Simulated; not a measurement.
# Ti3C2: sliding across a plane, part 2 of 2

This session takes Ti3C2 and sets out to slide the crystal rigidly across a (0 0 1) plane.

DFT r2SCAN, scalar-relativistic, plane waves, PAW.

## Step 5: At f = 0.400

File input.yaml:

```yaml
crystal:
  lattice:
    - [-3.0640472894, 0.0, 0.0]
    - [-1.5320236447, -2.653542791, 0.0]
    - [-1.2256189158, 0.0, 15.1185180878]
  atoms:
    - { symbol: Ti, position: [0.1784948926, 0.3333333333, 0.3870961019] }
    - { symbol: Ti, position: [0.3118282259, 0.6666666667, 0.8870961019] }
    - { symbol: Ti, position: [0.3871851074, 0.6666666667, 0.6987038981] }
    - { symbol: Ti, position: [0.2538517741, 0.3333333333, 0.1987038981] }
    - { symbol: Ti, position: [-0.21716, 0.0, 0.5429] }
    - { symbol: Ti, position: [-0.01716, 0.0, 0.0429] }
    - { symbol: C, position: [0.4838416155, 0.6666666667, 0.457062628] }
    - { symbol: C, position: [-0.0494917179, 0.3333333333, 0.957062628] }
    - { symbol: C, position: [0.6151717179, 0.6666666667, 0.128737372] }
    - { symbol: C, position: [0.0818383845, 0.3333333333, 0.628737372] }
basis:
  ecutwfc: 500
kpoints:
  mp_grid: { grid: [14, 14, 3] }
hamiltonian:
  xc: r2scan
scf:
  occupations: { method: gaussian, width: 0.15 }
output:
  forces: true
  stress: true
  eigenvalues: true
```

Started as:

```console
$ dft run input.yaml --threads 2 --pin off --max-ram 5120MiB --backend cpu --events-out ev --progress --plain --runs-dir out
```

What it wrote:

```text
Warning: RAYON_NUM_THREADS=2 ignored (pool sized by the plan → 2); use --threads N
Engine: dft, x86_64-unknown-linux-gnu
Pseudopotentials: kind: paw
Pseudopotential: Ti, paw, valence charge 12, recommended cutoff 500 eV (meta_gga), Ti.paw
Pseudopotential: C, paw, valence charge 4, recommended cutoff 500 eV (meta_gga), C.paw
Functional definition: r2SCAN
  parameter k0 = 0.174
  parameter k1 = 0.065
  parameter a1 = 4.9479
  exchange = r2scan_x(k0 = k0, k1 = k1, a1 = a1)
  correlation = r2scan_c
Crystal: 10 atoms, lattice volume = 122.922 Å³
Basis set: ecut = 500 eV, 3149 PW (Γ), exchange–correlation on 96×96×480 points (64 copies of the dense FFT grid, shifted against one another)
Bands: 54, of which v1, the nominal top of the filled ones, is band 44 counted from 1 (43 counted from 0)
Symmetry: 1 space group operations
Space group: P1 (ITA 1), of the structure as read, at distance tolerance 5.0e-5 Å
k-points: 296 of 588 (time reversal used)
Non-local potential: Ti, projectors of the file, l = 0: 3, l = 1: 2, l = 2: 3, l = 3: 1
Non-local potential: C, projectors of the file, l = 0: 2, l = 1: 2, l = 2: 1
PAW form: soft (Blöchl's): semilocal exchange-correlation on the pseudo side does not see the compensation charge
PAW frozen core: Ti, regenerated for the run's functional (the file was generated under x = pbe(κ = 0.804, μ = 0.2195149727645171), c = pbe(β = 0.06672455060314922))
PAW frozen core: C, regenerated for the run's functional (the file was generated under x = pbe(κ = 0.804, μ = 0.2195149727645171), c = pbe(β = 0.06672455060314922))
PAW one-centre angular grid: Ti, 590 points (default); XC on 160 Gauss nodes
PAW one-centre angular grid: C, 302 points (default); XC on 239 of its mesh's 2573 points in the sphere
Initial density: superposition of atomic densities (neutral atoms: chi_scale 0, normalization atom), corrected by the library's trained network
Initial wavefunctions: pseudopotential atomic-orbital guess
Functional: x = r2scan, c = r2scan; τ floored in thin density (d = 2e-4 eV/Å³)
SCF iter   1: F=—  HF=-16036.841708 eV  |F-HF|=—  |Δ(HF+E_count)|=         —  Δρ=1.75e-2  dr2=8.84e-1  dr2_τ=7.82e-1  ethr=1.77e-3  ⟨swp⟩=4.7  Hψ=61901  notcnv=0
preconditioner: auto → Kerker (q_TF=auto, 2.580 Å⁻¹)  [metal: Δε(μ)=0.007 eV  Ē_g=6.218 eV  σ=0.150 eV  W_gap=0.03  n_scr=42 (ndim 8)  ℏωp=21.2 eV  f_vac=0.000  D(μ)=3.88/eV (n_scr^D=20)]
SCF iter   2: F=—  HF=-16037.092575 eV  |F-HF|=—  |Δ(HF+E_count)|=   2.51e-1  Δρ=7.94e-3  dr2=8.91e-2  dr2_τ=8.23e-3  ethr=1.01e-3  ⟨swp⟩=2.3  Hψ=27544  notcnv=0  defer=822
SCF iter   3: F=—  HF=-16037.099925 eV  |F-HF|=—  |Δ(HF+E_count)|=   7.35e-3  Δρ=5.38e-3  dr2=1.52e-1  dr2_τ=2.55e-3  ethr=1.01e-4  ⟨swp⟩=2.0  Hψ=21616  notcnv=0  defer=822
SCF iter   4: F=—  HF=-16037.101088 eV  |F-HF|=—  |Δ(HF+E_count)|=   1.16e-3  Δρ=2.84e-3  dr2=2.07e-2  dr2_τ=6.08e-4  ethr=1.01e-4  ⟨swp⟩=1.6  Hψ=15363  notcnv=0  defer=822
SCF iter   5: F=—  HF=-16037.103286 eV  |F-HF|=—  |Δ(HF+E_count)|=   2.20e-3  Δρ=2.08e-3  dr2=1.41e-2  dr2_τ=5.15e-4  ethr=2.36e-5  ⟨swp⟩=2.0  Hψ=20117  notcnv=0  defer=822
SCF iter   6: F=—  HF=-16037.102501 eV  |F-HF|=—  |Δ(HF+E_count)|=   7.85e-4  Δρ=6.48e-4  dr2=1.59e-3  dr2_τ=2.17e-5  ethr=1.60e-5  ⟨swp⟩=2.0  Hψ=17663  notcnv=0  defer=822
SCF iter   7: F=—  HF=-16037.102511 eV  |F-HF|=—  |Δ(HF+E_count)|=   1.03e-5  Δρ=3.16e-4  dr2=1.81e-4  dr2_τ=1.59e-5  ethr=1.80e-6  ⟨swp⟩=2.0  Hψ=19721  notcnv=0  defer=822
SCF iter   8: F=—  HF=-16037.102498 eV  |F-HF|=—  |Δ(HF+E_count)|=   1.37e-5  Δρ=1.53e-4  dr2=1.26e-4  dr2_τ=2.52e-6  ethr=2.05e-7  ⟨swp⟩=2.0  Hψ=20928  notcnv=0  defer=822
SCF iter   9: F=—  HF=-16037.102498 eV  |F-HF|=—  |Δ(HF+E_count)|=   1.61e-7  Δρ=7.94e-5  dr2=4.75e-5  dr2_τ=1.04e-6  ethr=1.43e-7  ⟨swp⟩=2.0  Hψ=16977  notcnv=0  defer=822
SCF iter  10: F=—  HF=-16037.102412 eV  |F-HF|=—  |Δ(HF+E_count)|=   8.61e-5  Δρ=4.51e-5  dr2=8.64e-6  dr2_τ=2.29e-7  ethr=5.40e-8  ⟨swp⟩=1.2  Hψ=16087  notcnv=0  defer=822
SCF iter  11: F=—  HF=-16037.102411 eV  |F-HF|=—  |Δ(HF+E_count)|=   2.49e-7  Δρ=1.96e-5  dr2=2.67e-6  dr2_τ=4.10e-8  ethr=9.81e-9  ⟨swp⟩=2.0  Hψ=18206  notcnv=0  defer=822
SCF iter  12: F=—  HF=-16037.102411 eV  |F-HF|=—  |Δ(HF+E_count)|=   5.07e-8  Δρ=9.31e-6  dr2=1.04e-6  dr2_τ=9.90e-9  ethr=3.03e-9  ⟨swp⟩=1.7  Hψ=15762  notcnv=0  defer=822
SCF iter  13: F=—  HF=-16037.102411 eV  |F-HF|=—  |Δ(HF+E_count)|=   2.71e-8  Δρ=5.18e-6  dr2=1.76e-7  dr2_τ=2.56e-9  ethr=1.19e-9  ⟨swp⟩=1.2  Hψ=15223  notcnv=0  defer=822
SCF iter  14: F=-16037.102411 eV  HF=-16037.102411 eV  |F-HF|=3.98e-8  |Δ(HF+E_count)|=   6.33e-9  Δρ=4.16e-6  dr2=4.73e-8  dr2_τ=2.78e-9  ethr=1.14e-10  ⟨swp⟩=10.6  Hψ=58374  notcnv=0
SCF 1 converged in 14 iterations: F = -16037.102411 eV  dr2 = 4.73e-8
SCF converged after 14 iterations
Free energy (F): -16037.102411 eV
Harris-Foulkes:  -16037.102411 eV  (|F-HF|=3.98e-8)
Internal energy: -16037.059880 eV  (E = F + TS)
E sigma→0 (E₀):  -16037.081146 eV
Entropy (-TS):   -0.042531 eV (-4.253 meV/atom)
Fermi energy:    13.644581 eV
--- Per-component energies (eV) ---
  E_band       = -935.145177
  E_kinetic    = 2013.846751
  E_local      = -5822.412009  (includes V_loc(G=0)·N_el)
  E_nonlocal   = 146.568804
  E_hartree    = 2418.254743
  E_xc         = -756.725237
  E_vxc        = -1071.796171  (∫ρ·V_xc dr)
  E_paw        = -6743.336025  (= ΣΔE_a)
  E_vpaw       = -1106.745560  (= ΣTr[D̂ρ^β])
  E_aug_tail   = 0.000566  (compensation charges beyond the density's cutoff)
  E_vtau       = 68.882858  (kinetic-family band-sum trace: ∫τ·v_τ [+ j·A + Jᵃ·Aᵃ] dr)
  E_ewald      = -7291.637634
  E_core_change = -1.619838  (= ΣΔE_core)
  E_smearing   = -0.042531  (= −TS)
  E_closure    = -0.000000  (closes the sum)
  Σ components = -16037.102411   (vs F -16037.102411, Δ=0.00e0)
--- Forces (eV/Å), atoms counted from 1 ---
  atom   1  Ti    -0.00187050    -0.00668900    -0.05510485
  atom   2  Ti    -0.60009235     0.70585545    -2.26019399
  atom   3  Ti    -0.01368858     0.01459032     0.26707062
  atom   4  Ti    -0.12684759     0.16764663    -0.02441202
  atom   5  Ti     0.00660743    -0.00893875    -0.01315608
  atom   6  Ti     2.93128786     6.14553998    10.55992446
  atom   7  C     -0.00123170     0.00938857     0.02806087
  atom   8  C     -2.55450193    -6.82764852    -8.99392571
  atom   9  C      0.36383543    -0.20599276     0.52869898
  atom  10  C     -0.00342088     0.00624133    -0.03699328
  max |Σ_I F_I| component: 7.72e-5 eV/Å
--- Stress (GPa, compression-positive) ---
        4.262571       1.345095       6.479210
        1.345094       7.976635       9.439964
        6.479209       9.439965      21.899307
  P = ⅓ Tr σ = 11.3795 GPa (113.795 kbar)
--- Band table (eV; the first three rows and the last of 296) ---
  k-point 0: bands = ["-45.7347", "-45.7197", "-45.6748", "-45.6334", "-45.5789", "-45.0097", "-21.2981", "-21.1703", "-21.1290", "-20.9214", "-20.7479", "-20.7311", "-20.7294", "-20.7240", "-20.7204", "-20.7071", "-20.6781", "-20.6718", "-20.6535", "-20.5963", "-20.5958", "-20.4921", "-20.0832", "-20.0287", "0.6869", "0.9031", "2.1565", "2.4649", "7.4196", "7.8534", "9.5420", "10.2165", "10.3980", "10.4037", "10.4099", "10.6679", "11.1239", "11.4712", "11.5407", "11.6187", "11.6232", "11.8583", "13.6667", "13.9925", "14.1675", "14.1882", "14.2089", "14.4790", "14.8658", "15.1296", "15.1592", "15.1679", "15.2619", "15.3760"]
  k-point 1: bands = ["-45.7346", "-45.7198", "-45.6747", "-45.6335", "-45.5789", "-45.0097", "-21.2804", "-21.2297", "-21.0586", "-20.9591", "-20.7425", "-20.7309", "-20.7293", "-20.7235", "-20.7189", "-20.7045", "-20.6781", "-20.6718", "-20.6538", "-20.5963", "-20.5959", "-20.4932", "-20.0833", "-20.0287", "0.6911", "0.8966", "2.1698", "2.4531", "7.5005", "7.7389", "9.6977", "10.0928", "10.3995", "10.4037", "10.4531", "10.5758", "11.1068", "11.5064", "11.6049", "11.6222", "11.6421", "11.8040", "13.6675", "14.0039", "14.1643", "14.1842", "14.2014", "14.4969", "14.8551", "15.0976", "15.1566", "15.1972", "15.2159", "15.4230"]
  k-point 2: bands = ["-45.7318", "-45.7172", "-45.6723", "-45.6309", "-45.5770", "-45.0073", "-21.2911", "-21.1654", "-21.1263", "-20.9216", "-20.7690", "-20.7515", "-20.7388", "-20.7361", "-20.7277", "-20.7020", "-20.6922", "-20.6814", "-20.6607", "-20.6119", "-20.5988", "-20.4984", "-20.0917", "-20.0353", "0.7753", "0.9859", "2.1961", "2.5032", "7.5373", "7.9553", "9.4545", "10.0988", "10.3365", "10.4364", "10.5058", "10.7088", "10.9042", "11.2717", "11.5282", "11.5981", "11.7413", "11.8744", "13.6842", "13.9411", "14.0444", "14.2069", "14.2563", "14.4818", "14.7649", "14.9094", "15.0794", "15.1912", "15.3109", "15.4235"]
  k-point 295: bands = ["-45.6773", "-45.6677", "-45.6242", "-45.5830", "-45.5412", "-44.9607", "-21.1871", "-21.1685", "-21.1426", "-21.1025", "-21.0637", "-21.0419", "-20.9786", "-20.9173", "-20.8417", "-20.8336", "-20.8132", "-20.8002", "-20.7659", "-20.7295", "-20.6556", "-20.6216", "-20.3063", "-20.0922", "2.5153", "2.8296", "3.0653", "3.1077", "7.7361", "7.8820", "8.7013", "9.1777", "9.5091", "10.2499", "10.3979", "10.4193", "10.6336", "11.0837", "11.4929", "11.5761", "11.8671", "12.3716", "12.4024", "13.1317", "13.8044", "14.3232", "14.5939", "15.6920", "15.9275", "15.9462", "15.9727", "16.2563", "16.3380", "16.4549"]
```

Wall time 5.5 min (2 threads of Intel Xeon at 2.50GHz (Skylake/Cascade Lake), shared host); peak memory 1.9 GiB.

## Step 6: f = 0.100

File input.yaml:

```yaml
crystal:
  lattice:
    - [-3.0640472894, 0.0, 0.0]
    - [-1.5320236447, -2.653542791, 0.0]
    - [-0.3064047289, 0.0, 15.1185180878]
  atoms:
    - { symbol: Ti, position: [0.2946237231, 0.3333333333, 0.3870961019] }
    - { symbol: Ti, position: [0.5779570565, 0.6666666667, 0.8870961019] }
    - { symbol: Ti, position: [0.5967962769, 0.6666666667, 0.6987038981] }
    - { symbol: Ti, position: [0.3134629435, 0.3333333333, 0.1987038981] }
    - { symbol: Ti, position: [-0.05429, 0.0, 0.5429] }
    - { symbol: Ti, position: [-0.00429, 0.0, 0.0429] }
    - { symbol: C, position: [0.6209604039, 0.6666666667, 0.457062628] }
    - { symbol: C, position: [0.2376270705, 0.3333333333, 0.957062628] }
    - { symbol: C, position: [0.6537929295, 0.6666666667, 0.128737372] }
    - { symbol: C, position: [0.2704595961, 0.3333333333, 0.628737372] }
basis:
  ecutwfc: 500
kpoints:
  mp_grid: { grid: [14, 14, 3] }
hamiltonian:
  xc: r2scan
scf:
  occupations: { method: gaussian, width: 0.15 }
output:
  forces: true
  stress: true
  eigenvalues: true
```

Started as:

```console
$ dft run input.yaml --threads 2 --pin off --max-ram 5120MiB --backend cpu --events-out ev --progress --plain --runs-dir out
```

What it wrote:

```text
Warning: RAYON_NUM_THREADS=2 ignored (pool sized by the plan → 2); use --threads N
[... 10 set-up lines as earlier in the session ...]
Crystal: 10 atoms, lattice volume = 122.922 Å³
Basis set: ecut = 500 eV, 3153 PW (Γ), exchange–correlation on 96×96×480 points (64 copies of the dense FFT grid, shifted against one another)
Bands: 54, of which v1, the nominal top of the filled ones, is band 44 counted from 1 (43 counted from 0)
[... 2 set-up lines as earlier in the session ...]
k-points: 296 of 588 (time reversal used)
[... 10 set-up lines as earlier in the session ...]
SCF iter   1: F=—  HF=-16040.568393 eV  |F-HF|=—  |Δ(HF+E_count)|=         —  Δρ=1.72e-2  dr2=4.04e-1  dr2_τ=6.50e-1  ethr=1.77e-3  ⟨swp⟩=4.7  Hψ=61588  notcnv=0
preconditioner: auto → Kerker (q_TF=auto, 2.580 Å⁻¹)  [metal: Δε(μ)=0.005 eV  Ē_g=6.296 eV  σ=0.150 eV  W_gap=0.02  n_scr=42 (ndim 8)  ℏωp=21.2 eV  f_vac=0.000  D(μ)=2.56/eV (n_scr^D=8)]
SCF iter   2: F=—  HF=-16040.784784 eV  |F-HF|=—  |Δ(HF+E_count)|=   2.16e-1  Δρ=6.34e-3  dr2=4.14e-2  dr2_τ=6.40e-3  ethr=4.59e-4  ⟨swp⟩=3.0  Hψ=33900  notcnv=0  defer=732
SCF iter   3: F=—  HF=-16040.793141 eV  |F-HF|=—  |Δ(HF+E_count)|=   8.36e-3  Δρ=3.68e-3  dr2=1.72e-2  dr2_τ=7.34e-4  ethr=4.70e-5  ⟨swp⟩=2.0  Hψ=18815  notcnv=0  defer=732
SCF iter   4: F=—  HF=-16040.798283 eV  |F-HF|=—  |Δ(HF+E_count)|=   5.14e-3  Δρ=2.31e-3  dr2=1.33e-2  dr2_τ=5.22e-4  ethr=1.95e-5  ⟨swp⟩=2.0  Hψ=19957  notcnv=0  defer=732
SCF iter   5: F=—  HF=-16040.798338 eV  |F-HF|=—  |Δ(HF+E_count)|=   5.49e-5  Δρ=8.98e-4  dr2=2.36e-3  dr2_τ=7.61e-5  ethr=1.51e-5  ⟨swp⟩=2.0  Hψ=18408  notcnv=0  defer=732
SCF iter   6: F=—  HF=-16040.798258 eV  |F-HF|=—  |Δ(HF+E_count)|=   7.98e-5  Δρ=5.12e-4  dr2=6.11e-4  dr2_τ=2.05e-5  ethr=2.68e-6  ⟨swp⟩=2.0  Hψ=19272  notcnv=0  defer=732
SCF iter   7: F=—  HF=-16040.798245 eV  |F-HF|=—  |Δ(HF+E_count)|=   1.32e-5  Δρ=1.78e-4  dr2=7.38e-5  dr2_τ=3.20e-6  ethr=6.94e-7  ⟨swp⟩=2.0  Hψ=19095  notcnv=0  defer=732
SCF iter   8: F=—  HF=-16040.798153 eV  |F-HF|=—  |Δ(HF+E_count)|=   9.19e-5  Δρ=9.84e-5  dr2=4.23e-5  dr2_τ=9.01e-7  ethr=8.39e-8  ⟨swp⟩=2.0  Hψ=21671  notcnv=0  defer=732
SCF iter   9: F=—  HF=-16040.798150 eV  |F-HF|=—  |Δ(HF+E_count)|=   2.36e-6  Δρ=3.60e-5  dr2=6.35e-6  dr2_τ=7.14e-8  ethr=4.81e-8  ⟨swp⟩=2.0  Hψ=17085  notcnv=0  defer=732
SCF iter  10: F=—  HF=-16040.798150 eV  |F-HF|=—  |Δ(HF+E_count)|=   2.80e-8  Δρ=3.12e-5  dr2=2.86e-6  dr2_τ=9.81e-8  ethr=7.21e-9  ⟨swp⟩=2.0  Hψ=19736  notcnv=0  defer=732
SCF iter  11: F=—  HF=-16040.798150 eV  |F-HF|=—  |Δ(HF+E_count)|=   1.79e-7  Δρ=1.18e-5  dr2=1.02e-6  dr2_τ=1.69e-8  ethr=3.26e-9  ⟨swp⟩=2.0  Hψ=18431  notcnv=0  defer=732
```

Run time: 4.8 min. Hardware: 2 threads of Intel Xeon at 2.50GHz (Skylake/Cascade Lake), shared host.

It was stopped at the time limit.

## Step 7: The scan collected

| point | energy above the reference (meV/cell) | pressure (GPa) | largest force (eV/Å) |
| --- | --- | --- | --- |
| f = 0.200 | 1391.4 | 4.3 | 5.66 |
| f = 0.400 | 4046.9 | 11.4 | 12.56 |

## Step 8: Outcome

The summary covers parts 1 to 2.

| quantity | value |
| --- | --- |
| points finished | 2 |
| costliest of them | 4046.9 meV/cell at f = 0.400 |

What this shows: These few points are not enough to trace the curve.
